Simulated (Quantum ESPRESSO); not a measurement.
Input of a Quantum ESPRESSO 7.5 run:

File pw.in:

```
&CONTROL
  calculation = 'scf'
  prefix = 'pwscf'
  outdir = './tmp'
  pseudo_dir = './pseudo'
  tprnfor = .true.
  tstress = .true.
  disk_io = 'nowf'
/
&SYSTEM
  ibrav = 0
  nat = 2
  ntyp = 2
  ecutwfc = 45
  ecutrho = 360
  nbnd = 22
  occupations = 'smearing'
  smearing = 'fd'
  degauss = 0.00367493
/
&ELECTRONS
  conv_thr = 4d-10
  electron_maxstep = 120
  mixing_beta = 0.5
/
ATOMIC_SPECIES
Pd   106.4200 pd_pbesol_v1.4.uspp.F.UPF
Mo    95.9500 mo_pbesol_v1.uspp.F.UPF
CELL_PARAMETERS angstrom
   2.7938960766    0.0000000000    0.0000000000
  -1.3969480383    2.4195849779    0.0000000000
   0.0000000000    0.0000000000    4.5663710000
ATOMIC_POSITIONS crystal
Pd     0.3244870000    0.6644310000   -0.0068000000
Mo     0.6619320000    0.3293060000    0.5026670000
K_POINTS automatic
11 11 6 0 0 0
```

Potentials or basis: GBRV 1.5 PBEsol.

The run is started by

```console
$ OMP_NUM_THREADS=1 mpirun -n 2 pw.x -nk 2 -in pw.in > pw.out
```

(1) Estimate the largest force.

(2) What does it give for the band gap on the k mesh?

Answers

(1) 0.319 eV/Å.

(2) none (metal or under the smearing width).

Timing: the PBEsol single point behind this (2 atoms in its input) took 40 s of wall time on 2 MPI ranks of Intel Xeon 6975P-C (Granite Rapids). The host was shared, so the time is rough.
